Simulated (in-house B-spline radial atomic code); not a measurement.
# Fr¹¹⁺: excited configurations

Wanted: excitation energies of Fr¹¹⁺ as differences of total energies (ΔSCF).

The numbers are computed with in-house B-spline radial atomic code version 1 (Dirac-Hartree-Fock, average of configuration, Fermi nucleus, basis-set limit), except any that are marked as measured or tabulated.

### Step 1. The system

* element: francium (Z = 87)
* charge: +11
* electrons: 76
* configuration: [Xe] 4f14 5d8
* Hamiltonian: Dirac-Coulomb
* nucleus: Fermi, rms radius 5.695 fm

The outer shells:

[Xe] 4f14 5d8
```
[Xe] core
4f [↑↓][↑↓][↑↓][↑↓][↑↓][↑↓][↑↓]
5d [↑↓][↑↓][↑↓][↑ ][↑ ]
```

The boxes draw the filling by Hund's rule, which heavy ions in jj coupling don't follow; these runs average over all states of the configuration.

Input settings:

```ini
Z = 87
electrons = 76.0
configuration = [Xe] 4f14 5d8
hamiltonian = dirac
method = hf
spin_polarised = False
nucleus = fermi
rms_radius = 5.6951
mass_number = 223
atomic_mass = 223.019734241
speed_of_light = 137.035999084
```

From the earlier run of the reference: total energy -24274.893894 hartree. Levels, eight at most:

```csv
orbital,occupation,energy (eV),<r> (bohr)
4d5/2,6,-761.28,0.3943
4f5/2,6,-447.78,0.3917
4f7/2,8,-439.95,0.3972
5s1/2,2,-412.13,0.7483
5p1/2,2,-354.50,0.7815
5p3/2,4,-316.15,0.8507
5d3/2,3.2,-229.88,0.9510
5d5/2,4.8,-224.09,0.9755
```

### Step 2. [Kr] 4d9 4f14 5s2 5p6 5d8 9s1

Changes to the settings of step 1:

```diff
@@ -2,3 +2,3 @@
 electrons = 76.0
-configuration = [Xe] 4f14 5d8
+configuration = [Kr] 4d9 4f14 5s2 5p6 5d8 9s1
 hamiltonian = dirac
```

The program writes no log. Results of the run, from its result record (rounded, main fields):

```text
status: converged
scf [iteration, energy, orbital gradient]:
  - [1, -24228.6077236, 1.35]
  - [2, -24245.4468577, 0.488]
  - [3, -24248.3191427, 0.129]
  - [4, -24248.4902413, 0.045]
  - [5, -24248.5046347, 0.0126]
  - [6, -24248.5066662, 0.00419]
  - [7, -24248.5067798, 5.05e-05]
  - [8, -24248.5067799, 6.38e-06]
  - [9, -24248.5067799, 3.33e-07]
energy [hartree]: {"total": -24248.5067799, "kinetic": 28863.627946, "nuclear": -61316.6939992, "coulomb": 8616.16914555, "exact_exchange": -411.609872252}
breit [hartree]: {"gaunt": 34.22836, "retardation": -3.621047, "frequency_dependence": -0.7600018}
qed [hartree]: {"self_energy": 26.72418, "uehling": -6.137971, "wichmann_kroll": 0.3055228}
recoil [hartree]: 0.03489686
total_with_corrections [hartree]: -24197.7328329
orbitals [hartree, bohr; first row names the columns]:
  - ["name", "occ", "eps", "<r>"]
  - ["1s1/2", 2.0, -3750.6086, 0.014802]
  - ["2s1/2", 2.0, -698.57145, 0.061451]
  - ["2p1/2", 2.0, -671.58199, 0.050174]
  - ["2p3/2", 4.0, -564.51616, 0.059688]
  - ["3s1/2", 2.0, -181.07481, 0.15957]
  - ["3p1/2", 2.0, -168.90004, 0.15055]
  - ["3p3/2", 4.0, -144.30649, 0.16767]
  - ["3d3/2", 4.0, -124.82039, 0.14548]
  - ["3d5/2", 6.0, -119.73662, 0.15064]
  - ["4s1/2", 2.0, -51.038855, 0.3487]
  - ["4p1/2", 2.0, -45.584117, 0.34836]
  - ["4p3/2", 4.0, -39.233976, 0.38168]
  - ["4d3/2", 3.6, -30.534562, 0.37978]
  - ["4d5/2", 5.4, -29.339159, 0.3901]
  - ["4f5/2", 6.0, -17.790739, 0.38703]
  - ["4f7/2", 8.0, -17.497959, 0.39226]
  - ["5s1/2", 2.0, -16.082973, 0.73842]
  - ["5p1/2", 2.0, -13.931114, 0.76927]
  - ["5p3/2", 4.0, -12.460574, 0.83567]
  - ["5d3/2", 3.2, -9.2131098, 0.92772]
  - ["5d5/2", 4.8, -8.9843997, 0.951]
  - ["9s1/2", 1.0, -1.7385387, 5.2086]
sum_r [bohr^k]: {"-1": 704.8839, "1": 34.22328, "2": 49.54192}
energy_minus_base [hartree]: 26.3871141
energy_minus_base_with_corrections [hartree]: 26.3646513
```

Wall time 2.2 s (1 thread, shared host).

energy_minus_base is the energy less that of the reference run.

### Step 3. [Kr] 4d10 4f14 5s2 5p5 5d8 5g1

Changes to the settings of step 2:

```diff
@@ -2,3 +2,3 @@
 electrons = 76.0
-configuration = [Kr] 4d9 4f14 5s2 5p6 5d8 9s1
+configuration = [Kr] 4d10 4f14 5s2 5p5 5d8 5g1
 hamiltonian = dirac
```

Results of the run:

```text
status: converged
scf [iteration, energy, orbital gradient]:
  - [1, -24249.4570342, 1.31]
  - [2, -24263.2697304, 0.437]
  - [3, -24265.7182854, 0.102]
  - [4, -24265.8509752, 0.0342]
  - [5, -24265.863322, 0.01]
  - [6, -24265.8646059, 0.00385]
  - [7, -24265.8647201, 5.86e-05]
  - [8, -24265.8647201, 6.91e-06]
  - [9, -24265.8647201, 1.65e-07]
energy [hartree]: {"total": -24265.8647201, "kinetic": 28878.4533049, "nuclear": -61410.1589864, "coulomb": 8679.82378666, "exact_exchange": -413.982825229}
breit [hartree]: {"gaunt": 34.23897, "retardation": -3.62238, "frequency_dependence": -0.7586655}
qed [hartree]: {"self_energy": 26.71712, "uehling": -6.136773, "wichmann_kroll": 0.30546}
recoil [hartree]: 0.03488468
total_with_corrections [hartree]: -24215.0861095
orbitals [hartree, bohr; first row names the columns]:
  - ["name", "occ", "eps", "<r>"]
  - ["1s1/2", 2.0, -3749.4896, 0.014802]
  - ["2s1/2", 2.0, -697.42066, 0.061454]
  - ["2p1/2", 2.0, -670.42857, 0.050177]
  - ["2p3/2", 4.0, -563.36647, 0.059693]
  - ["3s1/2", 2.0, -180.03687, 0.15962]
  - ["3p1/2", 2.0, -167.85136, 0.1506]
  - ["3p3/2", 4.0, -143.27387, 0.16774]
  - ["3d3/2", 4.0, -123.77799, 0.14539]
  - ["3d5/2", 6.0, -118.69888, 0.15054]
  - ["4s1/2", 2.0, -50.226493, 0.34955]
  - ["4p1/2", 2.0, -44.796762, 0.34963]
  - ["4p3/2", 4.0, -38.487256, 0.38335]
  - ["4d3/2", 4.0, -29.719591, 0.38324]
  - ["4d5/2", 6.0, -28.534335, 0.39389]
  - ["4f5/2", 6.0, -17.013386, 0.39078]
  - ["4f7/2", 8.0, -16.725263, 0.39622]
  - ["5s1/2", 2.0, -15.50832, 0.74373]
  - ["5p1/2", 1.6667, -13.450054, 0.77553]
  - ["5p3/2", 3.3333, -12.020405, 0.84268]
  - ["5d3/2", 3.2, -8.7872983, 0.93846]
  - ["5d5/2", 4.8, -8.5654155, 0.96182]
  - ["5g7/2", 0.44444, -3.0049272, 2.0613]
  - ["5g9/2", 0.55556, -3.0067577, 2.0591]
sum_r [bohr^k]: {"-1": 705.9582, "1": 30.87911, "2": 23.95183}
energy_minus_base [hartree]: 9.02917389
energy_minus_base_with_corrections [hartree]: 9.0113746
```

It took 2.5 s on 1 thread, shared host.

### Step 4. [Kr] 4d9 4f14 5s2 5p6 5d8 8f1

Changes to the settings of step 3:

```diff
@@ -2,3 +2,3 @@
 electrons = 76.0
-configuration = [Kr] 4d10 4f14 5s2 5p5 5d8 5g1
+configuration = [Kr] 4d9 4f14 5s2 5p6 5d8 8f1
 hamiltonian = dirac
```

Results of the run:

```text
status: converged
scf [iteration, energy, orbital gradient]:
  - [1, -24228.371692, 1.35]
  - [2, -24245.1920284, 0.491]
  - [3, -24248.1140687, 0.122]
  - [4, -24248.2837822, 0.0424]
  - [5, -24248.2980189, 0.0123]
  - [6, -24248.2999855, 0.00431]
  - [7, -24248.3001094, 4.8e-05]
  - [8, -24248.3001094, 6.32e-06]
  - [9, -24248.3001094, 3.73e-07]
energy [hartree]: {"total": -24248.3001094, "kinetic": 28863.2078938, "nuclear": -61316.1429278, "coulomb": 8616.24867529, "exact_exchange": -411.613750727}
breit [hartree]: {"gaunt": 34.2275, "retardation": -3.620953, "frequency_dependence": -0.7600138}
qed [hartree]: {"self_energy": 26.72327, "uehling": -6.137766, "wichmann_kroll": 0.305513}
recoil [hartree]: 0.03489626
total_with_corrections [hartree]: -24197.5276641
orbitals [hartree, bohr; first row names the columns]:
  - ["name", "occ", "eps", "<r>"]
  - ["1s1/2", 2.0, -3750.611, 0.014802]
  - ["2s1/2", 2.0, -698.57067, 0.061451]
  - ["2p1/2", 2.0, -671.58213, 0.050174]
  - ["2p3/2", 4.0, -564.51582, 0.059688]
  - ["3s1/2", 2.0, -181.07183, 0.15957]
  - ["3p1/2", 2.0, -168.89766, 0.15055]
  - ["3p3/2", 4.0, -144.30406, 0.16767]
  - ["3d3/2", 4.0, -124.81827, 0.14548]
  - ["3d5/2", 6.0, -119.73446, 0.15064]
  - ["4s1/2", 2.0, -51.036403, 0.34871]
  - ["4p1/2", 2.0, -45.582362, 0.34836]
  - ["4p3/2", 4.0, -39.232384, 0.38168]
  - ["4d3/2", 3.6, -30.53317, 0.37979]
  - ["4d5/2", 5.4, -29.337803, 0.39011]
  - ["4f5/2", 6.0, -17.789544, 0.38704]
  - ["4f7/2", 8.0, -17.496791, 0.39227]
  - ["5s1/2", 2.0, -16.081681, 0.73854]
  - ["5p1/2", 2.0, -13.931113, 0.76932]
  - ["5p3/2", 4.0, -12.460874, 0.83573]
  - ["5d3/2", 3.2, -9.2141991, 0.92781]
  - ["5d5/2", 4.8, -8.985544, 0.9511]
  - ["8f5/2", 0.42857, -1.5344736, 5.3983]
  - ["8f7/2", 0.57143, -1.5299708, 5.4158]
sum_r [bohr^k]: {"-1": 704.8775, "1": 34.42459, "2": 52.30826}
energy_minus_base [hartree]: 26.5937846
energy_minus_base_with_corrections [hartree]: 26.56982
```

It took 2.3 s on 1 thread, shared host.

### Step 5. [Xe] 4f14 5d7 5f1

Changes to the settings of step 4:

```diff
@@ -2,3 +2,3 @@
 electrons = 76.0
-configuration = [Kr] 4d9 4f14 5s2 5p6 5d8 8f1
+configuration = [Xe] 4f14 5d7 5f1
 hamiltonian = dirac
```

Results of the run:

```text
status: converged
scf [iteration, energy, orbital gradient]:
  - [1, -24255.8703132, 1.31]
  - [2, -24269.0159098, 0.417]
  - [3, -24271.5281507, 0.0986]
  - [4, -24271.6611304, 0.0314]
  - [5, -24271.6736045, 0.00897]
  - [6, -24271.6748549, 0.00412]
  - [7, -24271.6750209, 0.000118]
  - [8, -24271.675021, 8.79e-06]
  - [9, -24271.675021, 9.35e-07]
  - [10, -24271.675021, 2.78e-08]
energy [hartree]: {"total": -24271.6750211, "kinetic": 28885.7631586, "nuclear": -61450.9236113, "coulomb": 8708.54586561, "exact_exchange": -415.060433969}
breit [hartree]: {"gaunt": 34.25374, "retardation": -3.624552, "frequency_dependence": -0.7595754}
qed [hartree]: {"self_energy": 26.71901, "uehling": -6.136873, "wichmann_kroll": 0.3054686}
recoil [hartree]: 0.03487472
total_with_corrections [hartree]: -24220.8829239
orbitals [hartree, bohr; first row names the columns]:
  - ["name", "occ", "eps", "<r>"]
  - ["1s1/2", 2.0, -3749.0371, 0.014802]
  - ["2s1/2", 2.0, -697.00597, 0.061454]
  - ["2p1/2", 2.0, -670.0111, 0.050177]
  - ["2p3/2", 4.0, -562.95238, 0.059693]
  - ["3s1/2", 2.0, -179.62786, 0.15962]
  - ["3p1/2", 2.0, -167.44515, 0.15059]
  - ["3p3/2", 4.0, -142.86768, 0.16774]
  - ["3d3/2", 4.0, -123.36681, 0.1454]
  - ["3d5/2", 6.0, -118.28766, 0.15054]
  - ["4s1/2", 2.0, -49.841683, 0.34962]
  - ["4p1/2", 2.0, -44.414705, 0.34944]
  - ["4p3/2", 4.0, -38.109846, 0.38307]
  - ["4d3/2", 4.0, -29.330945, 0.38359]
  - ["4d5/2", 6.0, -28.146605, 0.39425]
  - ["5s1/2", 2.0, -15.265968, 0.74639]
  - ["5p1/2", 2.0, -13.132421, 0.77911]
  - ["5p3/2", 4.0, -11.711676, 0.8478]
  - ["4f5/2", 6.0, -16.629993, 0.39137]
  - ["4f7/2", 8.0, -16.342083, 0.39682]
  - ["5d3/2", 2.8, -8.5671684, 0.94631]
  - ["5d5/2", 4.2, -8.3523053, 0.97042]
  - ["5f5/2", 0.42857, -5.0912136, 1.2725]
  - ["5f7/2", 0.57143, -5.0688603, 1.2834]
sum_r [bohr^k]: {"-1": 706.4267, "1": 30.06726, "2": 21.01912}
energy_minus_base [hartree]: 3.21887296
energy_minus_base_with_corrections [hartree]: 3.21456021
```

It took 2.3 s on 1 thread, shared host.

Radial density 4πr²n(r) and radial functions P(r) = rR(r):

```csv
r (bohr),4πr²n,5d5/2,5f7/2
0.00152,29.86,0.0000,0.0000
0.00232,50.02,0.0001,0.0000
0.00353,77.58,0.0004,0.0000
0.00538,108.1,0.0013,0.0000
0.00819,128.9,0.0041,0.0000
0.0125,127.2,0.0127,0.0002
0.0190,115.4,0.0361,0.0009
0.0289,134.0,0.0935,0.0037
0.0440,165.7,0.2100,0.0147
0.0671,140.9,0.3745,0.0508
0.102,145.3,0.4392,0.1443
0.155,142.7,0.1340,0.3150
0.237,94.20,-0.4841,0.4738
0.360,105.4,-0.5454,0.3635
0.549,43.08,0.4035,-0.1644
0.836,26.73,1.1794,-0.7994
1.27,7.909,0.8240,-0.9585
1.94,0.5364,0.1929,-0.5152
2.95,0.009463,0.0108,-0.0946
4.49,1.048e-05,0.0001,-0.0033
```

On the record's full grid the radial density has clear maxima near r = 0.010, 0.044, 0.13, 0.29 bohr.

### Step 6. [Xe] 4f14 5d7 8p1

Changes to the settings of step 5:

```diff
@@ -2,3 +2,3 @@
 electrons = 76.0
-configuration = [Xe] 4f14 5d7 5f1
+configuration = [Xe] 4f14 5d7 8p1
 hamiltonian = dirac
```

Results of the run:

```text
status: converged
scf [iteration, energy, orbital gradient]:
  - [1, -24252.9226146, 1.31]
  - [2, -24266.5740892, 0.406]
  - [3, -24268.6822302, 0.105]
  - [4, -24268.7994101, 0.0362]
  - [5, -24268.81008, 0.00991]
  - [6, -24268.8112877, 0.00386]
  - [7, -24268.8114159, 5.02e-05]
  - [8, -24268.8114159, 3.65e-06]
  - [9, -24268.8114159, 3.92e-07]
energy [hartree]: {"total": -24268.8114159, "kinetic": 28883.2721625, "nuclear": -61408.6523019, "coulomb": 8671.32435375, "exact_exchange": -414.755630258}
breit [hartree]: {"gaunt": 34.25735, "retardation": -3.625058, "frequency_dependence": -0.75973}
qed [hartree]: {"self_energy": 26.71974, "uehling": -6.136963, "wichmann_kroll": 0.3054734}
recoil [hartree]: 0.03487607
total_with_corrections [hartree]: -24218.0157289
orbitals [hartree, bohr; first row names the columns]:
  - ["name", "occ", "eps", "<r>"]
  - ["1s1/2", 2.0, -3749.5266, 0.014802]
  - ["2s1/2", 2.0, -697.50837, 0.061455]
  - ["2p1/2", 2.0, -670.51087, 0.050178]
  - ["2p3/2", 4.0, -563.45466, 0.059693]
  - ["3s1/2", 2.0, -180.14246, 0.15962]
  - ["3p1/2", 2.0, -167.95905, 0.15059]
  - ["3p3/2", 4.0, -143.38174, 0.16774]
  - ["3d3/2", 4.0, -123.87921, 0.1454]
  - ["3d5/2", 6.0, -118.80041, 0.15054]
  - ["4s1/2", 2.0, -50.345808, 0.34957]
  - ["4p1/2", 2.0, -44.918618, 0.34938]
  - ["4p3/2", 4.0, -38.611404, 0.38299]
  - ["4d3/2", 4.0, -29.8316, 0.38349]
  - ["4d5/2", 6.0, -28.6467, 0.39414]
  - ["5s1/2", 2.0, -15.740709, 0.74469]
  - ["5p1/2", 2.0, -13.599691, 0.77667]
  - ["5p3/2", 4.0, -12.167934, 0.84425]
  - ["4f5/2", 6.0, -17.128209, 0.39114]
  - ["4f7/2", 8.0, -16.839978, 0.39659]
  - ["5d3/2", 2.8, -8.9968768, 0.93875]
  - ["5d5/2", 4.2, -8.7779675, 0.96211]
  - ["8p1/2", 0.33333, -2.2615452, 3.9427]
  - ["8p3/2", 0.66667, -2.1715919, 4.1077]
sum_r [bohr^k]: {"-1": 705.9409, "1": 32.75783, "2": 37.23987}
energy_minus_base [hartree]: 6.08247809
energy_minus_base_with_corrections [hartree]: 6.08175517
```

Run time: 2.3 s. Hardware: 1 thread, shared host.

### Step 7. The excitation energies

| net move | configuration | energy above the reference (eV) | with Breit, QED, recoil (eV) | largest <r> (bohr) |
| --- | --- | --- | --- | --- |
| 5d → 5f | [Xe] 4f14 5d7 5f1 | 87.590 | 87.473 | 1.28 |
| 5d → 8p | [Xe] 4f14 5d7 8p1 | 165.51 | 165.49 | 4.11 |
| 5p → 5g | [Kr] 4d10 4f14 5s2 5p5 5d8 5g1 | 245.70 | 245.21 | 2.06 |
| 4d → 9s | [Kr] 4d9 4f14 5s2 5p6 5d8 9s1 | 718.03 | 717.42 | 5.21 |
| 4d → 8f | [Kr] 4d9 4f14 5s2 5p6 5d8 8f1 | 723.65 | 723.00 | 5.42 |

Quantum defects of the promoted electron, δ = n − ζ/√(−2ε) with ζ = 12 and ε its orbital energy in hartree:

| promotion | δ |
| --- | --- |
| 5d → 8p | 2.281 |
| 4d → 9s | 2.565 |
| 4d → 8f | 1.144 |

**Reading.** The energies run from 87.590 eV (5d → 5f) to 723.65 eV (4d → 8f). 3 of them lie more than 2 % above the ionisation threshold that Koopmans' theorem gives (224.09 eV), where such states can decay by emitting an electron. Two partly filled shells share a symmetry and can mix in the average, which may lower the energy, for: 4d → 9s; 4d → 8f. These are averages over configurations, without correlation, not spectroscopic levels.
